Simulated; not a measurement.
# CO on a C(111) slab cut from the P6/mmm phase: a line through an energy map, part 2 of 2

One line of a two-coordinate grid on CO on a C(111) slab cut from the P6/mmm phase (20 atoms of substrate and one adsorbate in a 2 × 1 cell): distance C21-O22 is varied, at height of the CO axis above the plane of C17 = 1.44 Å.

DFT PBE, scalar-relativistic, plane waves, PAW. Earlier steps stand in the parts before.

**6. Grid point (1.885 Å, 1.44 Å)**

File input.yaml:

```yaml
crystal:
  lattice:
    - [8.543671541, 0.0, 0.0]
    - [-2.1359178852, 8.6110540228, 0.0]
    - [0.0, 0.0, 22.7788021125]
  atoms:
    - { symbol: C, position: [0.0782061927, 0.9794914374, 0.1756018591] }
    - { symbol: C, position: [0.5782061927, 0.9794914374, 0.1756018591] }
    - { symbol: C, position: [0.411539526, 0.9794914374, 0.1756018591] }
    - { symbol: C, position: [0.911539526, 0.9794914374, 0.1756018591] }
    - { symbol: C, position: [0.323079052, 0.9589828748, 0.2291807063] }
    - { symbol: C, position: [0.823079052, 0.9589828748, 0.2291807063] }
    - { symbol: C, position: [0.1564123854, 0.9589828748, 0.2291807063] }
    - { symbol: C, position: [0.6564123854, 0.9589828748, 0.2291807063] }
    - { symbol: C, position: [0.066902148, 0.9383829197, 0.2826780619] }
    - { symbol: C, position: [0.566902148, 0.9383829197, 0.2826780619] }
    - { symbol: C, position: [0.4022889822, 0.9383827205, 0.2826780667] }
    - { symbol: C, position: [0.9022889822, 0.9383827205, 0.2826780667] }
    - { symbol: C, position: [0.3111131012, 0.9176688902, 0.3364248527] }
    - { symbol: C, position: [0.8111131012, 0.9176688902, 0.3364248527] }
    - { symbol: C, position: [0.1477210487, 0.9176689025, 0.3364247701] }
    - { symbol: C, position: [0.6477210487, 0.9176689025, 0.3364247701] }
    - { symbol: C, position: [0.047369728, 0.89879586, 0.3853930037] }
    - { symbol: C, position: [0.547369728, 0.89879586, 0.3853930037] }
    - { symbol: C, position: [0.4020261943, 0.8987951271, 0.385393493] }
    - { symbol: C, position: [0.9020261943, 0.8987951271, 0.385393493] }
    - { symbol: C, position: [0.3643823906, 0.8987954936, 0.448609673] }
    - { symbol: O, position: [0.5850135316, 0.8987954936, 0.448609673] }
basis:
  ecutwfc: 420
kpoints:
  mp_grid: { grid: [4, 3, 1] }
hamiltonian:
  xc: pbe
  pseudopotentials: { kind: paw, paw: { folder: soft_1 } }
scf:
  occupations: { method: gaussian, width: 0.1 }
output:
  forces: true
  eigenvalues: true
efield:
  axis: 3
  dipole_correction: true
  ramp_width: 0.04
```

Started as:

```
$ dft run input.yaml --threads 2 --pin off --max-ram 6144MiB --backend cpu --events-out ev --progress --plain --runs-dir out
```

What it wrote, shortened:

```text
[...]
SCF converged after 13 iterations
Free energy (F): -5814.281669 eV
[...]
E sigma→0 (E₀):  -5814.274055 eV
Entropy (-TS):   -0.015228 eV (-0.692 meV/atom)
Fermi energy:    -4.715204 eV
Dipole field:    D = -0.019125 V/Å  (p = -0.177118 e·Å, saw-weighted, corrected)
Work function:   Φ+ = 6.5394 eV   Φ− = 6.1038 eV
Levels:          The Fermi level and band energies are counted from a zero that moves with the ramp; work functions are not
[...]
--- Forces (eV/Å), atoms counted from 1 ---
  atom   1  C     -6.81585069    -0.16094259     1.11654246
  atom   2  C     -6.96088868    -0.16545044     1.11329217
  atom   3  C      6.95786230    -0.14328978     1.12281674
  atom   4  C      6.75707813    -0.17106776     1.17369755
  atom   5  C     -0.39277104     0.14443545    -1.08393817
  atom   6  C     -0.36279699     0.17022503    -1.15583126
  atom   7  C      0.41857057     0.15772835    -1.09018541
  atom   8  C      0.30436994     0.15856241    -1.08057215
[...]
--- Band table (eV; the first three rows and the last of 7) ---
[...]
```

Wall time 45 s (2 threads of Arm Neoverse V2, shared host); peak memory 1.8 GiB.

From the log: work function 6.54 eV (top face), 6.10 eV (bottom face); gap on the mesh 0.16 eV, too small against the smearing to count; dipole along +c -0.177 e·Å per cell.

**7. Point (2.239 Å, 1.44 Å)**

Changes to input.yaml since step 6:

```diff
@@ -26,4 +26,4 @@
     - { symbol: C, position: [0.9020261943, 0.8987951271, 0.385393493] }
-    - { symbol: C, position: [0.3643823906, 0.8987954936, 0.448609673] }
-    - { symbol: O, position: [0.5850135316, 0.8987954936, 0.448609673] }
+    - { symbol: C, position: [0.3436653021, 0.8987954936, 0.448609673] }
+    - { symbol: O, position: [0.6057306202, 0.8987954936, 0.448609673] }
 basis:
```

Started as:

```
$ dft run input.yaml --threads 2 --pin off --max-ram 6144MiB --backend cpu --events-out ev --progress --plain --runs-dir out
```

What it wrote, shortened:

```text
[...]
SCF converged after 15 iterations
Free energy (F): -5813.495943 eV
[...]
E sigma→0 (E₀):  -5813.486922 eV
Entropy (-TS):   -0.018042 eV (-0.820 meV/atom)
Fermi energy:    -4.800722 eV
Dipole field:    D = -0.024842 V/Å  (p = -0.230065 e·Å, saw-weighted, corrected)
Work function:   Φ+ = 6.6902 eV   Φ− = 6.1244 eV
Levels:          The Fermi level and band energies are counted from a zero that moves with the ramp; work functions are not
[...]
--- Forces (eV/Å), atoms counted from 1 ---
  atom   1  C     -6.93364767    -0.15756533     1.11892867
  atom   2  C     -7.02589238    -0.17301238     1.12699890
  atom   3  C      7.02061627    -0.14262174     1.13363627
  atom   4  C      6.88464367    -0.17230614     1.16240203
  atom   5  C     -0.41633797     0.14792852    -1.09097323
  atom   6  C     -0.38811909     0.16473478    -1.11946991
  atom   7  C      0.41793414     0.15458756    -1.07817267
  atom   8  C      0.34420444     0.17051018    -1.11099808
[...]
--- Band table (eV; the first three rows and the last of 7) ---
[...]
```

Wall time 49 s (2 threads of Arm Neoverse V2, shared host); peak memory 1.8 GiB.

This gives work function 6.69 eV (top face), 6.12 eV (bottom face); gap on the mesh 0.14 eV, too small against the smearing to count; dipole along +c -0.230 e·Å per cell.

**8. Point (2.625 Å, 1.44 Å)**

Changes to input.yaml since step 7:

```diff
@@ -26,4 +26,4 @@
     - { symbol: C, position: [0.9020261943, 0.8987951271, 0.385393493] }
-    - { symbol: C, position: [0.3436653021, 0.8987954936, 0.448609673] }
-    - { symbol: O, position: [0.6057306202, 0.8987954936, 0.448609673] }
+    - { symbol: C, position: [0.3210754823, 0.8987954936, 0.448609673] }
+    - { symbol: O, position: [0.6283204399, 0.8987954936, 0.448609673] }
 basis:
@@ -40,2 +40,6 @@
   eigenvalues: true
+  write_density: true
+  write_potential: true
+  elf: true
+  volumetric_format: npy
 efield:
```

Started as:

```
$ dft run input.yaml --threads 2 --pin off --max-ram 6144MiB --backend cpu --events-out ev --progress --plain --runs-dir out
```

What it wrote, shortened:

```text
[...]
WARN: The output density's exchange-correlation potential varies sharply where the density is thin. Do not read a vacuum level from v_tot or v_xc, or from such a field of the output density. On a cell that repeats whose density bears no net charge and no dipole along the vacuum's axis use [...]
SCF converged after 15 iterations
Free energy (F): -5812.563932 eV
[...]
E sigma→0 (E₀):  -5812.554809 eV
Entropy (-TS):   -0.018246 eV (-0.829 meV/atom)
Fermi energy:    -4.831391 eV
Dipole field:    D = -0.027215 V/Å  (p = -0.252041 e·Å, saw-weighted, corrected)
Work function:   Φ+ = 6.7451 eV   Φ− = 6.1251 eV
Levels:          The Fermi level and band energies are counted from a zero that moves with the ramp; work functions are not
[...]
--- Forces (eV/Å), atoms counted from 1 ---
  atom   1  C     -6.98508877    -0.15433250     1.13378937
  atom   2  C     -7.06745083    -0.18050338     1.14383132
  atom   3  C      7.06124919    -0.14232929     1.16097537
  atom   4  C      6.94380787    -0.17504388     1.16772655
  atom   5  C     -0.43521807     0.15188387    -1.13255362
  atom   6  C     -0.41039375     0.16364068    -1.12795272
  atom   7  C      0.40675915     0.15535947    -1.09855795
  atom   8  C      0.37071694     0.17671943    -1.13478099
[...]
--- Band table (eV; the first three rows and the last of 7) ---
[...]
```

It took 62 s on 2 threads of Arm Neoverse V2, shared host; peak memory 1.9 GiB.

This gives work function 6.75 eV (top face), 6.13 eV (bottom face); gap on the mesh 0.14 eV, too small against the smearing to count; dipole along +c -0.252 e·Å per cell.

Density in a lattice plane of the grid's cell (edges 8.54 and 22.78 Å, at 0.899 of the third edge), which holds C and O.

Ten even steps from '0' (0.00 e/Å³) to '9' (6.00 e/Å³):
```
0000000000
0000000000
0000000000
0000000000
0000000000
0000000000
0000000000
0000000000
0000000000
0000000000
0002109200
2100221002
0322103221
1201212012
0101101011
0100001000
0000000000
0000000000
0000000000
0000000000
```
Columns run along the first of these edges and rows up along the second, over one cell in 10 and 20 even steps from the bottom left corner. Atoms in the plane (fractional): C at (0.05, 0.39), C at (0.55, 0.39), C at (0.40, 0.39), C at (0.90, 0.39), C at (0.32, 0.45), O at (0.63, 0.45).

ELF in the same plane.

Ten even steps from ' ' (0.00) to '@' (0.97):
```
                    
                    
                    
                    
                    
                    
                    
                    
    ..::            
    %%@@##..==::    
==::##--++--++%%  --
####..++--##**  **--
==####==##--%%##--**
##%%::##****%%::##**
--%%++**##--%%++****
==%%==****==%%==****
####..**######..**##
..::  ..::..::  ..::
                    
                    
```
Columns run along the first of these edges and rows up along the second, over one cell in 10 and 20 even steps from the bottom left corner. Atoms in the plane (fractional): C at (0.05, 0.39), C at (0.55, 0.39), C at (0.40, 0.39), C at (0.90, 0.39), C at (0.32, 0.45), O at (0.63, 0.45).

Both are smooth fields of the valence electrons: close to the nuclei they are not physical.

Outside the cores ELF peaks at 0.99 beside C, off the lines to its neighbours, 0.8 Å from C; 0.95 on the C–C line, 0.6 Å from C; 0.88 beside O, off the lines to its neighbours, 0.7 Å from O.

**9. Point (3.040 Å, 1.44 Å)**

Changes to input.yaml since step 8:

```diff
@@ -26,4 +26,4 @@
     - { symbol: C, position: [0.9020261943, 0.8987951271, 0.385393493] }
-    - { symbol: C, position: [0.3210754823, 0.8987954936, 0.448609673] }
-    - { symbol: O, position: [0.6283204399, 0.8987954936, 0.448609673] }
+    - { symbol: C, position: [0.2967885, 0.8987954936, 0.448609673] }
+    - { symbol: O, position: [0.6526074223, 0.8987954936, 0.448609673] }
 basis:
@@ -40,6 +40,2 @@
   eigenvalues: true
-  write_density: true
-  write_potential: true
-  elf: true
-  volumetric_format: npy
 efield:
```

Started as:

```
$ dft run input.yaml --threads 2 --pin off --max-ram 6144MiB --backend cpu --events-out ev --progress --plain --runs-dir out
```

What it wrote, shortened:

```text
Warning: RAYON_NUM_THREADS=2 ignored (pool sized by the plan → 2); use --threads N
[...]
[... 4 set-up lines as earlier in the session ...]
[...]
Crystal: 22 atoms, lattice volume = 1675.837 Å³
Basis set: ecut = 420 eV, 32781 PW (Γ), exchange–correlation on 120×120×320 points (8 copies of the dense FFT grid, shifted against one another)
Bands: 67, of which v1, the nominal top of the filled ones, is band 45 counted from 1 (44 counted from 0)
[... 2 set-up lines as earlier in the session ...]
k-points: 7 of 12 (time reversal used)
[...]
SCF converged after 16 iterations
Free energy (F): -5811.644259 eV
[...]
E sigma→0 (E₀):  -5811.632168 eV
Entropy (-TS):   -0.024182 eV (-1.099 meV/atom)
Fermi energy:    -4.771814 eV
Dipole field:    D = -0.024296 V/Å  (p = -0.225009 e·Å, saw-weighted, corrected)
Work function:   Φ+ = 6.6411 eV   Φ− = 6.0877 eV
Levels:          The Fermi level and band energies are counted from a zero that moves with the ramp; work functions are not
[...]
--- Forces (eV/Å), atoms counted from 1 ---
  atom   1  C     -7.03659387    -0.16230957     1.15236869
  atom   2  C     -7.13465818    -0.16775307     1.14563531
  atom   3  C      7.12556972    -0.15625653     1.17577001
  atom   4  C      6.98803489    -0.16652010     1.19272580
  atom   5  C     -0.46314879     0.16480043    -1.18373069
  atom   6  C     -0.44046776     0.16199853    -1.18505850
  atom   7  C      0.41635938     0.16043358    -1.12197515
  atom   8  C      0.38551709     0.16432366    -1.12729019
[...]
--- Band table (eV; the first three rows and the last of 7) ---
[...]
```

Run time: 51 s. Hardware: 2 threads of Arm Neoverse V2, shared host; peak memory 1.8 GiB.

Read from this run: work function 6.64 eV (top face), 6.09 eV (bottom face); gap on the mesh 0.09 eV, too small against the smearing to count; dipole along +c -0.225 e·Å per cell.

**10. What came out**

This closing draws on all 2 parts.

| distance C21-O22 (Å) | step | energy (eV) | slope (eV per Å) | band gap on the k-mesh (eV) | dipole moment (e·Å) |
| --- | --- | --- | --- | --- | --- |
| 1.040 | 3 | 3.67 | −31.9 | 0.153 | 0.31 |
| 1.140 | 4 | 1.41 | −15.2 | 0.203 | 0.18 |
| 1.309 | 5 | 0.040 | −3.2 | 0.246 | 0.02 |
| 1.571 | – | 0.00 | 1.4 | 0.240 | −0.09 |
| 1.885 | 6 | 0.58 | 2.1 | 0.165 | −0.18 |
| 2.239 | 7 | 1.37 | 2.4 | 0.139 | −0.23 |
| 2.625 | 8 | 2.30 | 2.4 | 0.140 | −0.25 |
| 3.040 | 9 | 3.22 | 2.0 | 0.090 | −0.23 |

Energies count from the lowest point of the line. Rows without a step come from runs not printed here or follow by symmetry. Slopes come from the forces (and the stress, where the cell changes), not from differences of energies.

In words: The lowest point computed on the line is at 1.571 Å. The highest point computed, at 1.040 Å, lies 3.67 eV above the lowest. This is one cut through a surface in two coordinates; the map's lowest point lies off it. The gap on the mesh closes on part of the grid. The runs have no spin polarisation; an open-shell atom or a torn bond's fragment regains its moment more than about 2.3 Å from its partners, so points where that holds lie too high, by up to some tenths of an eV; an intact closed-shell molecule is not affected. Where forces pass 15 eV/Å atoms stand far too close, the PAW spheres overlap strongly and those numbers are rough.
